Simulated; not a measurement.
# WSe₂: a line through a two-coordinate scan

One line of a two-coordinate grid on WSe₂ (P-6m2, No. 187; 3 atoms in the cell): shift of W1 along [1 2 0] is varied, at shift of W1 along [1 0 0] = −0.336 Å.

Method: DFT PBE, scalar-relativistic, plane waves, PAW.

22 further runs of the same task are left out: 22 set aside as unsound or not needed. Runs told in other sessions of the task aren't counted.

## 1. Starting point

Symmetry: P-6m2, No. 187, hexagonal system. The conventional cell has a = 3.320 Å, b = 3.320 Å, c = 16.654 Å, α = 90.00°, β = 90.00°, γ = 120.00°. Around W (site symmetry -6m2) lie 6 Se at 2.55 Å. Se (site symmetry 3m) has 3 W at 2.55 Å in its first shell of neighbours.

Coordinates:

```xyz
3
Lattice="3.3201 0.0000 0.0000 -1.6600 2.8753 0.0000 0.0000 0.0000 16.6542" Properties=species:S:1:pos:R:3 pbc="T T T"
W     0.0000    0.0000    0.0000
Se    0.0000    1.9168    1.6783
Se    0.0000    1.9168   14.9759
```

It goes back to an entry of the Materials Project, which need not be the stable form.

This cell was relaxed beforehand with the same method: volume 52.99 Å³/atom, gap on the mesh 1.55 eV.

## 2. Plan of the line

Atoms count from 1 in the order of the input.

One atom moved over a plane, all else fixed.

- shift of W1 along [1 0 0]: 11 values from −0.840 to 0.840 Å
- shift of W1 along [1 2 0]: 11 values from −0.840 to 0.840 Å

Nothing else is relaxed (all other atoms fixed). Energies count from the relaxed crystal. Points are written as (first, second).

## 3. Grid point (−0.336 Å, −0.840 Å)

File input.yaml:

```yaml
crystal:
  lattice:
    - [3.3200588118, 0.0, 0.0]
    - [-1.6600294059, 2.8752552731, 0.0]
    - [0.0, 0.0, 16.6541810407]
  atoms:
    - { symbol: W, position: [-0.247277013, -0.292147973, 0.0] }
    - { symbol: Se, position: [0.3333333333, 0.6666666667, 0.1007736663] }
    - { symbol: Se, position: [0.3333333333, 0.6666666667, 0.8992263337] }
basis:
  ecutwfc: 420
kpoints:
  mp_grid: { grid: [9, 9, 2] }
hamiltonian:
  xc: pbe
  pseudopotentials: { kind: paw, paw: { folder: soft_1 } }
scf:
  occupations: { method: gaussian, width: 0.05 }
output:
  forces: true
  stress: true
  eigenvalues: true
```

The run is started by

```sh
> dft run input.yaml --threads 2 --pin off --max-ram 4096MiB --backend cpu --events-out ev --progress --plain --runs-dir out
```

Output (excerpt; [...] marks lines left out):

```text
Warning: RAYON_NUM_THREADS=2 ignored (pool sized by the plan → 2); use --threads N
[...]
Pseudopotentials: kind: paw
Pseudopotential: W, paw, valence charge 14, recommended cutoff 420 eV (normal), <dir>
Pseudopotential: Se, paw, valence charge 16, recommended cutoff 420 eV (normal), <dir>
Functional definition: PBE
[...]
Crystal: 3 atoms, lattice volume = 158.981 Å³
Basis set: ecut = 420 eV, 3163 PW (Γ), exchange–correlation on 48×48×240 points (8 copies of the dense FFT grid, shifted against one another)
Bands: 28, of which v1, the nominal top of the filled ones, is band 23 counted from 1 (22 counted from 0)
Symmetry: 2 space group operations
Space group: Pm (ITA 6), of the structure as read, at distance tolerance 5.4e-5 Å
k-points: 82 of 162 (time reversal used)
[...]
SCF iter   1: F=—  HF=-21322.091012 eV  |F-HF|=—  |Δ(HF+E_count)|=         —  Δρ=2.69e-2  dr2=2.26e0  ethr=3.10e-3  ⟨swp⟩=8.6  Hψ=11198  notcnv=0
[...]
SCF iter   8: F=-21321.531949 eV  HF=-21321.531949 eV  |F-HF|=6.47e-8  |Δ(HF+E_count)|=   8.37e-7  Δρ=3.66e-6  dr2=1.59e-8  ethr=2.17e-10  ⟨swp⟩=12.5  Hψ=11720  notcnv=0
[...]
SCF converged after 8 iterations
Free energy (F): -21321.531949 eV
[...]
E sigma→0 (E₀):  -21321.530786 eV
Entropy (-TS):   -0.002326 eV (-0.775 meV/atom)
Fermi energy:    2.594976 eV
[...]
--- Forces (eV/Å), atoms counted from 1 ---
  atom   1  W      5.60644726     2.63884227    -0.00000000
  atom   2  Se    -2.80321981    -1.31941740     5.68244276
  atom   3  Se    -2.80321981    -1.31941740    -5.68244276
[...]
--- Stress (GPa, compression-positive) ---
       11.113378       1.506423      -0.000000
        1.506423       1.498947      -0.000000
       -0.000000      -0.000000      19.222055
  P = ⅓ Tr σ = 10.6115 GPa (106.115 kbar)
--- Band table (eV; the first three rows and the last of 82) ---
[...]
```

Run time: 12 s. Hardware: 2 threads of Arm Neoverse V2, shared host; peak memory 0.56 GiB.

Energy on the map's scale: 4.2 eV.

## 4. The run at (−0.336 Å, −0.672 Å)

input.yaml, as its differences from that of step 3:

```diff
@@ -6,3 +6,3 @@
   atoms:
-    - { symbol: W, position: [-0.247277013, -0.292147973, 0.0] }
+    - { symbol: W, position: [-0.2180622157, -0.2337183784, 0.0] }
     - { symbol: Se, position: [0.3333333333, 0.6666666667, 0.1007736663] }
```

The run is started by

```sh
> dft run input.yaml --threads 2 --pin off --max-ram 4096MiB --backend cpu --events-out ev --progress --plain --runs-dir out
```

Output (excerpt; [...] marks lines left out):

```text
[...]
SCF converged after 8 iterations
Free energy (F): -21322.135286 eV
[...]
E sigma→0 (E₀):  -21322.134291 eV
Entropy (-TS):   -0.001991 eV (-0.664 meV/atom)
Fermi energy:    2.498145 eV
[...]
--- Forces (eV/Å), atoms counted from 1 ---
  atom   1  W      5.81184591     4.32575381    -0.00000000
  atom   2  Se    -2.90596290    -2.16288599     4.90045145
  atom   3  Se    -2.90596290    -2.16288599    -4.90045145
[...]
--- Stress (GPa, compression-positive) ---
       10.079834       2.381211      -0.000000
        2.381210       1.237118      -0.000000
       -0.000000      -0.000000      16.576711
  P = ⅓ Tr σ = 9.2979 GPa (92.979 kbar)
--- Band table (eV; the first three rows and the last of 82) ---
[...]
```

Wall time 13 s (2 threads of Arm Neoverse V2, shared host); peak memory 0.56 GiB.

On the map this point reads 3.6 eV.

## 5. Grid point (−0.336 Å, −0.504 Å)

input.yaml, as its differences from that of step 4:

```diff
@@ -6,3 +6,3 @@
   atoms:
-    - { symbol: W, position: [-0.2180622157, -0.2337183784, 0.0] }
+    - { symbol: W, position: [-0.1888474184, -0.1752887838, 0.0] }
     - { symbol: Se, position: [0.3333333333, 0.6666666667, 0.1007736663] }
```

The run is started by

```sh
> dft run input.yaml --threads 2 --pin off --max-ram 4096MiB --backend cpu --events-out ev --progress --plain --runs-dir out
```

Output (excerpt; [...] marks lines left out):

```text
Warning: RAYON_NUM_THREADS=2 ignored (pool sized by the plan → 2); use --threads N
[...]
Pseudopotentials: kind: paw
Pseudopotential: W, paw, valence charge 14, recommended cutoff 420 eV (normal), <dir>
Pseudopotential: Se, paw, valence charge 16, recommended cutoff 420 eV (normal), <dir>
Functional definition: PBE
[...]
Crystal: 3 atoms, lattice volume = 158.981 Å³
Basis set: ecut = 420 eV, 3163 PW (Γ), exchange–correlation on 48×48×240 points (8 copies of the dense FFT grid, shifted against one another)
Bands: 28, of which v1, the nominal top of the filled ones, is band 23 counted from 1 (22 counted from 0)
Symmetry: 2 space group operations
Space group: Pm (ITA 6), of the structure as read, at distance tolerance 5.4e-5 Å
k-points: 82 of 162 (time reversal used)
[...]
SCF iter   1: F=—  HF=-21323.383655 eV  |F-HF|=—  |Δ(HF+E_count)|=         —  Δρ=2.52e-2  dr2=1.69e0  ethr=3.10e-3  ⟨swp⟩=8.8  Hψ=11366  notcnv=0
[...]
SCF iter   8: F=-21322.923635 eV  HF=-21322.923635 eV  |F-HF|=4.07e-8  |Δ(HF+E_count)|=   5.37e-7  Δρ=3.46e-6  dr2=1.38e-8  ethr=2.17e-10  ⟨swp⟩=12.5  Hψ=11614  notcnv=0
[...]
SCF converged after 8 iterations
Free energy (F): -21322.923635 eV
[...]
E sigma→0 (E₀):  -21322.922694 eV
Entropy (-TS):   -0.001882 eV (-0.627 meV/atom)
Fermi energy:    2.447630 eV
[...]
--- Forces (eV/Å), atoms counted from 1 ---
  atom   1  W      6.09847973     5.00820271    -0.00000000
  atom   2  Se    -3.04925457    -2.50411407     3.86350907
  atom   3  Se    -3.04925457    -2.50411407    -3.86350907
[...]
--- Stress (GPa, compression-positive) ---
        8.176253       2.751927      -0.000000
        2.751928       0.844019      -0.000000
       -0.000000      -0.000000      13.069113
  P = ⅓ Tr σ = 7.3631 GPa (73.631 kbar)
--- Band table (eV; the first three rows and the last of 82) ---
[...]
```

Run time: 12 s. Hardware: 2 threads of Arm Neoverse V2, shared host; peak memory 0.56 GiB.

On the map this point reads 2.9 eV.

## 6. Point (−0.336 Å, −0.336 Å)

input.yaml, as its differences from that of step 5:

```diff
@@ -6,3 +6,3 @@
   atoms:
-    - { symbol: W, position: [-0.1888474184, -0.1752887838, 0.0] }
+    - { symbol: W, position: [-0.1596326211, -0.1168591892, 0.0] }
     - { symbol: Se, position: [0.3333333333, 0.6666666667, 0.1007736663] }
```

The run is started by

```sh
> dft run input.yaml --threads 2 --pin off --max-ram 4096MiB --backend cpu --events-out ev --progress --plain --runs-dir out
```

Output (excerpt; [...] marks lines left out):

```text
[...]
SCF converged after 8 iterations
Free energy (F): -21323.779750 eV
[...]
E sigma→0 (E₀):  -21323.779057 eV
Entropy (-TS):   -0.001387 eV (-0.462 meV/atom)
Fermi energy:    2.458698 eV
[...]
--- Forces (eV/Å), atoms counted from 1 ---
  atom   1  W      6.28904194     4.84822508    -0.00000000
  atom   2  Se    -3.14452919    -2.42411481     2.70548254
  atom   3  Se    -3.14452919    -2.42411481    -2.70548254
[...]
--- Stress (GPa, compression-positive) ---
        5.950358       2.719544      -0.000000
        2.719544       0.448232      -0.000000
       -0.000000      -0.000000       9.151889
  P = ⅓ Tr σ = 5.1835 GPa (51.835 kbar)
--- Band table (eV; the first three rows and the last of 82) ---
[...]
```

It took 13 s on 2 threads of Arm Neoverse V2, shared host; peak memory 0.56 GiB.

Energy on the map's scale: 2.0 eV.

## 7. The run at (−0.336 Å, −0.168 Å)

input.yaml, as its differences from that of step 6:

```diff
@@ -6,3 +6,3 @@
   atoms:
-    - { symbol: W, position: [-0.1596326211, -0.1168591892, 0.0] }
+    - { symbol: W, position: [-0.1304178238, -0.0584295946, 0.0] }
     - { symbol: Se, position: [0.3333333333, 0.6666666667, 0.1007736663] }
```

The run is started by

```sh
> dft run input.yaml --threads 2 --pin off --max-ram 4096MiB --backend cpu --events-out ev --progress --plain --runs-dir out
```

Output (excerpt; [...] marks lines left out):

```text
[...]
SCF converged after 8 iterations
Free energy (F): -21324.481750 eV
[...]
E sigma→0 (E₀):  -21324.481750 eV
Fermi energy:    2.373079 eV
[...]
--- Forces (eV/Å), atoms counted from 1 ---
  atom   1  W      6.08151575     3.20365619    -0.00000000
  atom   2  Se    -3.04073136    -1.60181368     1.73805434
  atom   3  Se    -3.04073136    -1.60181368    -1.73805434
[...]
--- Stress (GPa, compression-positive) ---
        3.350370       2.650385      -0.000000
        2.650385       0.746587      -0.000000
       -0.000000      -0.000000       5.879393
  P = ⅓ Tr σ = 3.3255 GPa (33.255 kbar)
--- Band table (eV; the first three rows and the last of 82) ---
  k-point 0: bands = ["-72.3594", "-46.0017", "-46.0012", "-46.0006", "-46.0004", "-45.9705", "-45.9701", "-45.9419", "-45.9391", "-45.9357", "-45.9350", "-36.7387", "-36.5348", "-36.4507", "-13.1607", "-11.9308", "-4.5484", "-1.2987", "-0.9517", "-0.4765", "-0.0435", "1.0708", "1.8755", [...]
[...]
```

Run time: 12 s. Hardware: 2 threads of Arm Neoverse V2, shared host; peak memory 0.56 GiB.

Energy on the map's scale: 1.3 eV.

(Part 1 of 2 ends here.)
